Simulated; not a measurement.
# Al6Ni5Pd: a closer look at a trial structure, part 3 of 3

This session takes a relaxed cell of Al6Ni5Pd and sets out to get its elastic tensor and see how the gap depends on the level of theory.

DFT PBE, scalar-relativistic, plane waves, PAW. Earlier steps stand in the parts before.

## 4. A run with other settings

File input.yaml:

```yaml
crystal:
  lattice:
    - [2.9147267494, 0.0, 0.0]
    - [0.0, 2.9147267494, 0.0]
    - [0.0, 0.0, 17.6925712028]
  atoms:
    - { symbol: Al, position: [0.0, 0.0, 0.7569375097] }
    - { symbol: Al, position: [0.0, 0.0, 0.9191053182] }
    - { symbol: Al, position: [0.0, 0.0, 0.0808946818] }
    - { symbol: Al, position: [0.0, 0.0, 0.2430624903] }
    - { symbol: Al, position: [0.0, 0.0, 0.4051405807] }
    - { symbol: Al, position: [0.0, 0.0, 0.5948594193] }
    - { symbol: Ni, position: [0.5, 0.5, 0.8382985309] }
    - { symbol: Ni, position: [0.5, 0.5, 0.0] }
    - { symbol: Ni, position: [0.5, 0.5, 0.1617014691] }
    - { symbol: Ni, position: [0.5, 0.5, 0.324097389] }
    - { symbol: Ni, position: [0.5, 0.5, 0.675902611] }
    - { symbol: Pd, position: [0.5, 0.5, 0.5] }
basis:
  ecutwfc: 500
kpoints:
  mp_grid: { grid: [12, 12, 2] }
hamiltonian:
  xc: r2scan
scf:
  occupations: { method: gaussian, width: 0.1 }
  max_iter: 50
output:
  forces: true
  eigenvalues: true
  stress: true
total_charge: 4
```

Run with:

```
> dft run input.yaml --threads 4 --pin off --max-ram 8192MiB --backend cpu --events-out ev --progress --plain --runs-dir out
```

The log of the run (excerpt; [...] marks lines left out):

```text
Warning: RAYON_NUM_THREADS=4 ignored (pool sized by the plan → 4); use --threads N
[...]
Pseudopotentials: kind: paw
Pseudopotential: Al, paw, valence charge 3, recommended cutoff 500 eV (meta_gga), Al.paw
Pseudopotential: Ni, paw, valence charge 18, recommended cutoff 500 eV (meta_gga), Ni.paw
Pseudopotential: Pd, paw, valence charge 18, recommended cutoff 500 eV (meta_gga), Pd.paw
Functional definition: r2SCAN
[...]
Crystal: 12 atoms, lattice volume = 150.310 Å³
[...]
  atom   5  Al     0.00000000     0.00000000     0.36800237
  atom   6  Al     0.00000000     0.00000000    -0.36800237
  atom   7  Ni     0.00000000     0.00000000     0.04605661
  atom   8  Ni     0.00000000     0.00000000     0.00000000
[...]
--- Stress (GPa, compression-positive) ---
       17.332676       0.000000       0.000000
        0.000000      17.332676       0.000000
        0.000000       0.000000      17.627036
  P = ⅓ Tr σ = 17.4308 GPa (174.308 kbar)
--- Band table (eV; the first three rows and the last of 56) ---
[...]
```

Wall time 79 s (4 threads of Intel Xeon at 2.50GHz (Skylake/Cascade Lake), shared host); peak memory 1.2 GiB.

## 5. Checking the result

This run ends as converged. It gives a pressure of 17 GPa, far from the sound run.

Look at the input: total_charge is 4. With this charge the calculation describes a differently charged system.

The way back: delete total_charge (the default then holds).

| run | ending | energy change | pressure (GPa) | gap (eV) | force (eV/Å) | cycles | time |
| --- | --- | --- | --- | --- | --- | --- | --- |
| step 3 | converged | - | -4.9 | 0.00 | 0.03 | 16 | 2 min |
| altered | converged | not comparable | 17.4 | 0.00 | 0.37 | 25 | 79 s |

A change of charge puts the total energy on another scale; the pressure goes from -4.9 to 17.4 GPa and the largest force goes from 0.03 to 0.37 eV/Å. A charged periodic cell is neutralised by a uniform background, so its energy and pressure also depend on the cell's size.

## 6. Comparison of the levels of theory

| level | gap (eV) | pressure (GPa) | CPU time | against the first |
| --- | --- | --- | --- | --- |
| PBE | 0.00 | 0.0 | 3.7 min | × 1 |
| r2SCAN | 0.00 | -4.9 | 7.7 min | × 2.1 |

All at the geometry relaxed with the first.

## 7. Results

The summary covers parts 1 to 3.

| quantity | value |
| --- | --- |
| C11, C12, C44 (relaxed-ion) | 201, 133, 107 GPa |
| C33, C13, C66 (relaxed-ion) | 195, 139, 107 GPa |
| B, G, E (Hill) (relaxed-ion) | 158, 65, 172 GPa |
| Poisson ratio (relaxed-ion) | 0.32 |
| Debye temperature | 465 K |
| gap (r2SCAN) | none (metal) |
| states at the Fermi level (r2SCAN) | 4.78 per eV per cell |

**Reading.** The tensor is positive definite (least eigenvalue 57 GPa), so the crystal resists every homogeneous strain. B/G = 2.42 lies over 1.75, which by Pugh's rule of thumb suggests ductile behaviour; Young's modulus ranges from about 80 to 262 GPa with direction. All levels find a metal. At this fixed cell r2SCAN gives -4.9 GPa, so it would relax to a smaller volume. r2SCAN cost 2.1 times the CPU time of PBE on a shared host. The final runs have no spin polarisation, so a magnetic state may lie lower.
